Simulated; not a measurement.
# InSe: response to strain

InSe is deformed so: equal xx and yy strain of +1 %. What stress and forces result, by LAPW, PAW and all-electron datasets made for the crystal?

Computed with an electronic-structure code (DFT PBE, scalar-relativistic, unless a step's input says otherwise).

### 1 The system as given

Symmetry: C2/m, No. 12, monoclinic system. Conventional cell: a = 11.736 Å, b = 4.110 Å, c = 4.610 Å, α = 90.00°, β = 110.30°, γ = 90.00°. In (site symmetry m) has 3 Se at 2.58 to 2.78 Å and 1 In at 2.74 Å as nearest neighbours. Around Se (site symmetry m) lie 3 In at 2.58 to 2.78 Å.

Structure file:

```
In Se
1.0
     5.86790   -2.05500    0.00000
     5.86790    2.05500    0.00000
    -1.59942    0.00000    4.32366
In Se
2 2
Direct
  0.88400 0.88400 0.00500
  0.11600 0.11600 0.99500
  0.66000 0.66000 0.64200
  0.34000 0.34000 0.35800
```

Atoms are numbered in the order of the input: In1, In2, Se3, Se4.

### 2 The deformed structure

Space group C2/m before, C2/m after.

### 3 LAPW, all electrons

input.yaml reads:

```yaml
crystal:
  lattice:
    - [5.9265817034, -2.07555, 0.0]
    - [5.9265817034, 2.07555, 0.0]
    - [-1.6154098532, 0.0, 4.3236564064]
  atoms:
    - { symbol: In, position: [0.884, 0.884, 0.005] }
    - { symbol: In, position: [0.116, 0.116, 0.995] }
    - { symbol: Se, position: [0.66, 0.66, 0.642] }
    - { symbol: Se, position: [0.34, 0.34, 0.358] }
kpoints:
  mp_grid: { grid: [7, 7, 6] }
  band_path:
    path:
      - [0.0, 0.0, 0.0]
      - [-0.2849419843, 0.2849419843, 0.0]
      - [-0.7150580157, -0.2849419843, 0.0]
      - [-0.5, -0.5, 0.0]
      - [0.0, 0.0, 0.0]
      - [-0.5, -0.5, 0.5]
      - [-0.7464640071, -0.2535359929, 0.5]
      - [-0.2535359929, 0.2535359929, 0.5]
      - [0.0, 0.0, 0.5]
    npoints: 5
scf:
  occupations: { method: fermi_dirac, width: 0.02 }
hamiltonian:
  xc: pbe
  pseudopotentials: { kind: all_electron, lapw: { basis_error: 0.0005 } }
output:
  forces: true
  stress: true
  eigenvalues: true
```

On the command line:

```sh
> dft run input.yaml --threads 1 --pin off --max-ram 4096MiB --backend cpu --events-out ev --progress --plain --runs-dir out
```

Standard output:

```text
LAPW: plane waves up to 8.958 Å⁻¹, error target 5.0e-4 eV per atom; small_component_spin mean_spin; Se in spheres of 1.252 Å, 24 of its electrons in bands, Dirac shells []; In in spheres of 1.345 Å, 21 of its electrons in bands, Dirac shells []
Engine: dft
Pseudopotentials: kind: all_electron
Pseudopotential: In, LAPW, valence charge 21, Koelling and Harmon's equation, gaussian nucleus
Pseudopotential: Se, LAPW, valence charge 24, Koelling and Harmon's equation, gaussian nucleus
Functional definition: PBE
  parameter kappa = 0.804
  parameter beta = 0.06672455060314922
  exchange = pbe_x(kappa = kappa, mu = beta*pi^2/3)
  correlation = pbe_c(beta = beta)
Crystal: 4 atoms, lattice volume = 106.370 Å³
Basis set: ecut = 305.7660801302903 eV, 1287 PW (Γ), FFT grids on a1−a2, a2, a3, exchange–correlation at level 2
Bands: 54, of which v1, the nominal top of the filled ones, is band 45 counted from 1 (44 counted from 0)
Symmetry: 4 space group operations
Space group: C2/m (ITA 12), of the structure as read, at distance tolerance 4.7e-5 Å
k-points: 88 of 294
Non-local potential: In, projectors of the file, none
Non-local potential: Se, projectors of the file, none
Initial density: superposition of atomic densities (chi_scale 0.1, normalization cell, long waves kept (reshape's long-wave potential 0.05 eV rms))
Initial wavefunctions: plane waves of lowest kinetic energy (no species holds an atomic orbital)
Functional: x = pbe(κ = 0.804, μ = 0.2195149727645171), c = pbe(β = 0.06672455060314922)
iter 1 solved again at ethr=1.79e-3 eV; its pass at ethr=1.00e-1 eV (dr2=1.62e0 eV) is discarded
SCF iter   1: F=—  HF=-452345.575731 eV  |F-HF|=—  |Δ(HF+E_count)|=         —  Δρ=2.74e-2  dr2=1.62e0  ethr=1.79e-3  ⟨swp⟩=2.0  Hψ=29930  notcnv=0
preconditioner: auto → Resta (q_TF=auto, 2.653 Å⁻¹)  ε∞=3.2  [insulator: Δε(μ)=1.151 eV  Ē_g=14.874 eV  σ=0.020 eV  W_gap=1.00  n_scr=32 (ndim 8)  ℏωp=22.2 eV  f_vac=0.051  D(μ)=0.00/eV (n_scr^D=0)  ε∞_Penn≈3.2]
SCF iter   2: F=—  HF=-452345.109865 eV  |F-HF|=—  |Δ(HF+E_count)|=   4.66e-1  Δρ=1.26e-2  dr2=2.55e-1  ethr=1.79e-3  ⟨swp⟩=2.3  Hψ=14544  notcnv=0
SCF iter   3: F=—  HF=-452345.077812 eV  |F-HF|=—  |Δ(HF+E_count)|=   3.21e-2  Δρ=6.00e-3  dr2=5.50e-2  ethr=2.83e-4  ⟨swp⟩=2.0  Hψ=14517  notcnv=0  defer=1
iter 4 solved again at ethr=2.68e-6 eV; its pass at ethr=6.11e-5 eV (dr2=2.41e-3 eV) is discarded
SCF iter   4: F=—  HF=-452345.079493 eV  |F-HF|=—  |Δ(HF+E_count)|=         —  Δρ=1.41e-3  dr2=2.41e-3  ethr=2.68e-6  ⟨swp⟩=2.0  Hψ=24203  notcnv=0
the basis was enlarged: its passes take 762.0 KiB over the memory plan, 1 of 1 planned eigensolver slots
SCF iter   5: F=—  HF=-452345.078793 eV  |F-HF|=—  |Δ(HF+E_count)|=   7.00e-4  Δρ=3.62e-4  dr2=1.59e-4  ethr=2.68e-6  ⟨swp⟩=3.0  Hψ=14516  notcnv=0
SCF iter   6: F=—  HF=-452345.079020 eV  |F-HF|=—  |Δ(HF+E_count)|=   2.28e-4  Δρ=9.23e-5  dr2=1.13e-5  ethr=1.76e-7  ⟨swp⟩=3.0  Hψ=14456  notcnv=0
SCF iter   7: F=—  HF=-452345.079038 eV  |F-HF|=—  |Δ(HF+E_count)|=   1.81e-5  Δρ=4.26e-5  dr2=3.02e-6  ethr=1.26e-8  ⟨swp⟩=3.0  Hψ=14368  notcnv=0
SCF iter   8: F=—  HF=-452345.079040 eV  |F-HF|=—  |Δ(HF+E_count)|=   2.18e-6  Δρ=1.36e-5  dr2=3.07e-7  ethr=3.36e-9  ⟨swp⟩=3.0  Hψ=14432  notcnv=0
SCF iter   9: F=-452345.079041 eV  HF=-452345.079041 eV  |F-HF|=1.30e-8  |Δ(HF+E_count)|=   3.49e-7  Δρ=5.17e-6  dr2=4.05e-8  ethr=3.41e-10  ⟨swp⟩=3.0  Hψ=14405  notcnv=0
SCF 1 converged in 9 iterations: F = -452345.079041 eV  dr2 = 4.05e-8
NSCF: frozen V_eff on 41 k-points
SCF converged after 9 iterations
Free energy (F): -452345.079041 eV
Harris-Foulkes:  -452345.079041 eV  (|F-HF|=1.30e-8)
Internal energy: -452345.079041 eV  (E = F + TS)
E sigma→0 (E₀):  -452345.079041 eV
Fermi energy:    10.525574 eV
--- Per-component energies (eV) ---
  E_band       = -4346.352471
  E_kinetic    = 471363.331789
  E_xc         = -13498.118165
  E_electrostatic = -910210.292664  (all electrons and nuclei)
  E_smearing   = -0.000000  (= −TS)
  E_closure    = 0.000000  (closes the sum)
  E_atoms      = -452331.196338  (free atoms, spherical and without spin; not in F)
  Σ components = -452345.079041   (vs F -452345.079041, Δ=0.00e0)
  Basis errors (estimates in eV, not in F): energy 2.4e-4 per atom: plane waves 2.3e-4 (1.3e-4 summed), levels above the bands 2.9e-171, relativity 2.0e-8, radial functions 1.8e-5, core shells 4.3e-7; eigenvalues (radial functions only) 4.1e-7; not estimated: angular momenta, meshes, grids; target (lapw.basis_error) 5.0e-4; muffin-tin radii Se 1.252 Å, In 1.345 Å
--- Forces (eV/Å), atoms counted from 1 ---
  atom   1  In    -0.15284019     0.00000000     0.49093964
  atom   2  In     0.15284019    -0.00000000    -0.49093964
  atom   3  Se    -0.71421895    -0.00000000    -0.06031246
  atom   4  Se     0.71421895     0.00000000     0.06031246
  max |Σ_I F_I| component: 1.11e-16 eV/Å
--- Stress (GPa, compression-positive) ---
        3.465890       0.000000       2.157738
        0.000000       0.205807       0.000000
        2.157738       0.000000       1.279830
  P = ⅓ Tr σ = 1.6505 GPa (16.505 kbar)
--- Band table (eV; the first three rows and the last of 88) ---
  k-point 0: bands = ["-197.3232", "-197.3232", "-136.8163", "-136.8163", "-136.7811", "-136.7811", "-136.7720", "-136.7720", "-105.0957", "-105.0939", "-63.5979", "-63.5970", "-63.5962", "-63.5960", "-63.5597", "-63.5340", "-37.0257", "-37.0253", "-37.0165", "-37.0159", "-37.0108", "-37.0104", "-36.9841", "-36.9835", "-36.9818", "-36.9816", "-4.5534", "-4.5210", "-4.2410", "-4.2217", "-4.1837", "-4.1799", "-4.1589", "-4.0828", "-4.0707", "-3.9285", "-3.2352", "-1.3377", "5.5048", "6.1300", "6.1492", "7.4117", "7.8528", "8.4272", "8.9729", "12.7760", "13.6465", "14.4724", "14.6927", "15.4212", "15.4663", "17.1009", "18.7652", "19.8749"]
  k-point 1: bands = ["-197.3232", "-197.3232", "-136.8163", "-136.8163", "-136.7811", "-136.7811", "-136.7720", "-136.7720", "-105.0957", "-105.0939", "-63.5979", "-63.5970", "-63.5962", "-63.5960", "-63.5597", "-63.5340", "-37.0257", "-37.0253", "-37.0164", "-37.0160", "-37.0107", "-37.0104", "-36.9841", "-36.9836", "-36.9818", "-36.9816", "-4.5559", "-4.5220", "-4.2418", "-4.2159", "-4.1835", "-4.1832", "-4.1601", "-4.0779", "-4.0703", "-3.9284", "-3.1088", "-1.4590", "4.9316", "5.7847", "6.3977", "7.8954", "7.9644", "9.0334", "9.0878", "12.4666", "12.6653", "14.1715", "14.6412", "15.6602", "16.5112", "17.0449", "18.0085", "19.1493"]
  k-point 2: bands = ["-197.3232", "-197.3232", "-136.8163", "-136.8163", "-136.7811", "-136.7811", "-136.7720", "-136.7720", "-105.0957", "-105.0939", "-63.5979", "-63.5970", "-63.5962", "-63.5960", "-63.5597", "-63.5340", "-37.0257", "-37.0253", "-37.0164", "-37.0160", "-37.0107", "-37.0105", "-36.9840", "-36.9837", "-36.9817", "-36.9816", "-4.5588", "-4.5249", "-4.2437", "-4.2068", "-4.1890", "-4.1811", "-4.1632", "-4.0698", "-4.0694", "-3.9271", "-2.7627", "-1.7942", "4.2117", "5.2084", "7.1618", "8.2648", "8.7030", "9.0710", "9.6786", "11.6283", "11.9581", "13.5680", "14.5655", "16.1122", "16.4317", "16.7374", "17.9315", "19.1323"]
  k-point 87: bands = ["-197.3232", "-197.3232", "-136.8163", "-136.8163", "-136.7811", "-136.7811", "-136.7720", "-136.7720", "-105.0957", "-105.0939", "-63.5981", "-63.5970", "-63.5962", "-63.5959", "-63.5594", "-63.5343", "-37.0259", "-37.0251", "-37.0165", "-37.0159", "-37.0107", "-37.0104", "-36.9838", "-36.9838", "-36.9817", "-36.9816", "-4.6040", "-4.3587", "-4.3454", "-4.2948", "-4.2329", "-4.1599", "-4.1547", "-4.1209", "-4.0044", "-3.9075", "-2.4626", "-1.8199", "3.9503", "4.8743", "7.1891", "7.6176", "8.7955", "8.8804", "9.8318", "11.8744", "13.2627", "13.3237", "14.4625", "15.7098", "16.3262", "16.9725", "17.9220", "18.8229"]
```

Run time: 3.5 min. Hardware: 1 thread of Arm Neoverse V1, shared host; peak memory 1.1 GiB.

In short: pressure 1.65 GPa; gap 0.86 eV; largest force 0.717 eV/Å.

### 4 Frozen-core PAW

input.yaml reads:

```yaml
crystal:
  lattice:
    - [5.9265817034, -2.07555, 0.0]
    - [5.9265817034, 2.07555, 0.0]
    - [-1.6154098532, 0.0, 4.3236564064]
  atoms:
    - { symbol: In, position: [0.884, 0.884, 0.005] }
    - { symbol: In, position: [0.116, 0.116, 0.995] }
    - { symbol: Se, position: [0.66, 0.66, 0.642] }
    - { symbol: Se, position: [0.34, 0.34, 0.358] }
kpoints:
  mp_grid: { grid: [7, 7, 6] }
scf:
  occupations: { method: fermi_dirac, width: 0.02 }
hamiltonian:
  xc: pbe
  pseudopotentials: { kind: paw }
output:
  forces: true
  stress: true
  eigenvalues: true
  efg: { contact_densities: true }
```

On the command line:

```sh
> dft run input.yaml --threads 1 --pin off --max-ram 4096MiB --backend cpu --events-out ev --progress --plain --runs-dir out
```

Standard output:

```text
In: output.efg is read without spin–orbit coupling, which moves field gradients at and beside such atoms by some per cent and up to a factor of two; PAW files take it under magnetization.noncollinear and magnetization.spin_orbit
[... 1 set-up line as earlier in the session ...]
Pseudopotentials: kind: paw
Pseudopotential: In, paw, valence charge 13, recommended cutoff 420 eV (normal)
Pseudopotential: Se, paw, valence charge 16, recommended cutoff 420 eV (normal)
[... 5 set-up lines as earlier in the session ...]
Crystal: 4 atoms, lattice volume = 106.370 Å³
Basis set: ecut = 420 eV, 2087 PW (Γ), exchange–correlation on 90×90×64 points (8 copies of the dense FFT grid, shifted against one another)
Bands: 35, of which v1, the nominal top of the filled ones, is band 29 counted from 1 (28 counted from 0)
[... 2 set-up lines as earlier in the session ...]
k-points: 88 of 294
Non-local potential: In, projectors of the file, l = 0: 2, l = 1: 2, l = 2: 2, l = 3: 2
Non-local potential: Se, projectors of the file, l = 0: 2, l = 1: 2, l = 2: 3, l = 3: 1
PAW form: soft (Blöchl's): semilocal exchange-correlation on the pseudo side does not see the compensation charge
PAW one-centre angular grid: In, 590 points (default); XC on 64 Gauss nodes
PAW one-centre angular grid: Se, 590 points (default); XC on 64 Gauss nodes
Initial density: superposition of atomic densities (neutral atoms: chi_scale 0, normalization atom), corrected by the library's trained network
Initial wavefunctions: pseudopotential atomic-orbital guess
[... 1 set-up line as earlier in the session ...]
SCF iter   1: F=—  HF=-22135.652471 eV  |F-HF|=—  |Δ(HF+E_count)|=         —  Δρ=1.23e-3  dr2=1.61e-3  ethr=1.77e-3  ⟨swp⟩=7.2  Hψ=12730  notcnv=0
preconditioner: auto → Resta (q_TF=auto, 2.466 Å⁻¹)  ε∞=3.5  [insulator: Δε(μ)=0.872 eV  Ē_g=13.939 eV  σ=0.020 eV  W_gap=1.00  n_scr=32 (ndim 8)  ℏωp=22.2 eV  f_vac=0.017  D(μ)=0.00/eV (n_scr^D=0)  ε∞_Penn≈3.5]
SCF iter   2: F=—  HF=-22135.650329 eV  |F-HF|=—  |Δ(HF+E_count)|=   2.14e-3  Δρ=6.50e-4  dr2=3.25e-4  ethr=2.78e-6  ⟨swp⟩=2.1  Hψ=6632  notcnv=0  defer=120
SCF iter   3: F=—  HF=-22135.650490 eV  |F-HF|=—  |Δ(HF+E_count)|=   1.61e-4  Δρ=3.23e-4  dr2=8.85e-5  ethr=5.60e-7  ⟨swp⟩=3.0  Hψ=5148  notcnv=0  defer=42
automatic band count: iteration 3 solves 34 bands in place of 35: the levels show a gap, and the empty bands left out lie too high to hold charge; the band table lists the bands solved (type scf.n_extra_bands for more)
SCF iter   4: F=—  HF=-22135.650592 eV  |F-HF|=—  |Δ(HF+E_count)|=   1.02e-4  Δρ=7.10e-5  dr2=7.25e-6  ethr=1.53e-7  ⟨swp⟩=2.9  Hψ=5214  notcnv=0  defer=42
SCF iter   5: F=—  HF=-22135.650595 eV  |F-HF|=—  |Δ(HF+E_count)|=   3.41e-6  Δρ=3.48e-5  dr2=1.37e-6  ethr=1.25e-8  ⟨swp⟩=2.0  Hψ=5490  notcnv=0  defer=42
SCF iter   6: F=—  HF=-22135.650595 eV  |F-HF|=—  |Δ(HF+E_count)|=   2.48e-7  Δρ=9.43e-6  dr2=1.07e-7  ethr=2.35e-9  ⟨swp⟩=2.0  Hψ=5490  notcnv=0  defer=42
SCF iter   7: F=-22135.650595 eV  HF=-22135.650595 eV  |F-HF|=1.56e-9  |Δ(HF+E_count)|=   1.21e-7  Δρ=2.63e-6  dr2=6.80e-9  ethr=1.72e-10  ⟨swp⟩=6.2  Hψ=10114  notcnv=0
SCF 1 converged in 7 iterations: F = -22135.650595 eV  dr2 = 6.80e-9
SCF converged after 7 iterations
Free energy (F): -22135.650595 eV
Harris-Foulkes:  -22135.650595 eV  (|F-HF|=1.56e-9)
Internal energy: -22135.650595 eV  (E = F + TS)
E sigma→0 (E₀):  -22135.650595 eV
Fermi energy:    8.635106 eV
--- Per-component energies (eV) ---
  E_band       = -841.684255
  E_kinetic    = 721.902548
  E_local      = -7369.001260  (includes V_loc(G=0)·N_el)
  E_nonlocal   = -456.988450
  E_hartree    = 3412.679645
  E_xc         = -638.918776
  E_vxc        = -394.754508  (∫ρ·V_xc dr)
  E_paw        = -12132.108146  (= ΣΔE_a)
  E_vpaw       = -168.203563  (= ΣTr[D̂ρ^β])
  E_aug_tail   = -0.001143  (compensation charges beyond the density's cutoff)
  E_ewald      = -5673.215013
  E_smearing   = -0.000000  (= −TS)
  E_closure    = -0.000000  (closes the sum)
  Σ components = -22135.650595   (vs F -22135.650595, Δ=0.00e0)
--- Forces (eV/Å), atoms counted from 1 ---
  atom   1  In    -0.15306544     0.00000000     0.49101798
  atom   2  In     0.15306544    -0.00000000    -0.49101798
  atom   3  Se    -0.71408785     0.00000000    -0.05979038
  atom   4  Se     0.71408785     0.00000000     0.05979038
  max |Σ_I F_I| component: 0.00e0 eV/Å
--- Stress (GPa, compression-positive) ---
        3.458853       0.000000       2.158006
        0.000000       0.199773       0.000000
        2.158006       0.000000       1.274384
  P = ⅓ Tr σ = 1.6443 GPa (16.443 kbar)
--- PAW observables at the nuclei: V_zz in 10²¹ V/m², potentials from the cell's mean, atoms counted from 1 ---
  atom   1  In V_zz =   -18.068708   η = 0.0458   by run symmetry: allowed
            electrostatic potential = -7937.233719 V   contact ρ = 1133028.503905 e/Å³
  atom   2  In V_zz =   -18.068708   η = 0.0458   by run symmetry: allowed
            electrostatic potential = -7937.233719 V   contact ρ = 1133028.503905 e/Å³
  atom   3  Se V_zz =    +8.090430   η = 0.3997   by run symmetry: allowed
            electrostatic potential = -4711.366451 V   contact ρ = 262887.009054 e/Å³
  atom   4  Se V_zz =    +8.090430   η = 0.3997   by run symmetry: allowed
            electrostatic potential = -4711.366451 V   contact ρ = 262887.009054 e/Å³
--- Band table (eV; the first three rows and the last of 88) ---
  k-point 0: bands = ["-38.9123", "-38.9119", "-38.9022", "-38.9017", "-38.8960", "-38.8956", "-38.8666", "-38.8661", "-38.8642", "-38.8640", "-6.4385", "-6.4042", "-6.1265", "-6.1111", "-6.0735", "-6.0698", "-6.0478", "-5.9680", "-5.9552", "-5.8120", "-5.1255", "-3.2268", "3.6147", "4.2400", "4.2583", "5.5210", "5.9623", "6.5377", "7.0826", "10.8852", "11.7558", "12.5813", "12.8014", "13.5314"]
  k-point 1: bands = ["-38.9123", "-38.9119", "-38.9022", "-38.9017", "-38.8960", "-38.8956", "-38.8666", "-38.8661", "-38.8642", "-38.8640", "-6.4411", "-6.4052", "-6.1274", "-6.1054", "-6.0732", "-6.0731", "-6.0490", "-5.9630", "-5.9547", "-5.8119", "-4.9991", "-3.3482", "3.0417", "3.8941", "4.5071", "6.0048", "6.0740", "7.1432", "7.1983", "10.5758", "10.7745", "12.2804", "12.7509", "13.7697"]
  k-point 2: bands = ["-38.9123", "-38.9119", "-38.9022", "-38.9017", "-38.8959", "-38.8957", "-38.8665", "-38.8662", "-38.8642", "-38.8640", "-6.4442", "-6.4081", "-6.1294", "-6.0963", "-6.0789", "-6.0708", "-6.0519", "-5.9547", "-5.9538", "-5.8105", "-4.6529", "-3.6837", "2.3220", "3.3175", "5.2714", "6.3744", "6.8122", "7.1809", "7.7892", "9.7375", "10.0678", "11.6769", "12.6745", "14.2215"]
  k-point 87: bands = ["-38.9125", "-38.9117", "-38.9023", "-38.9016", "-38.8960", "-38.8956", "-38.8664", "-38.8663", "-38.8641", "-38.8640", "-6.4884", "-6.2439", "-6.2310", "-6.1804", "-6.1220", "-6.0498", "-6.0440", "-6.0091", "-5.8888", "-5.7904", "-4.3531", "-3.7090", "2.0597", "2.9844", "5.2983", "5.7270", "6.9052", "6.9901", "7.9422", "9.9834", "11.3718", "11.4333", "12.5726", "13.8186"]
```

Run time: 25 s. Hardware: 1 thread of Arm Neoverse V1, shared host; peak memory 0.58 GiB.

Read from it: pressure 1.64 GPa; gap on the k mesh 0.87 eV; largest force 0.717 eV/Å; Vzz In1 -18.07 (η = 0.05), Se3 8.09 (η = 0.40) (10²¹ V/m²).

(Continued in part 2 of 2.)
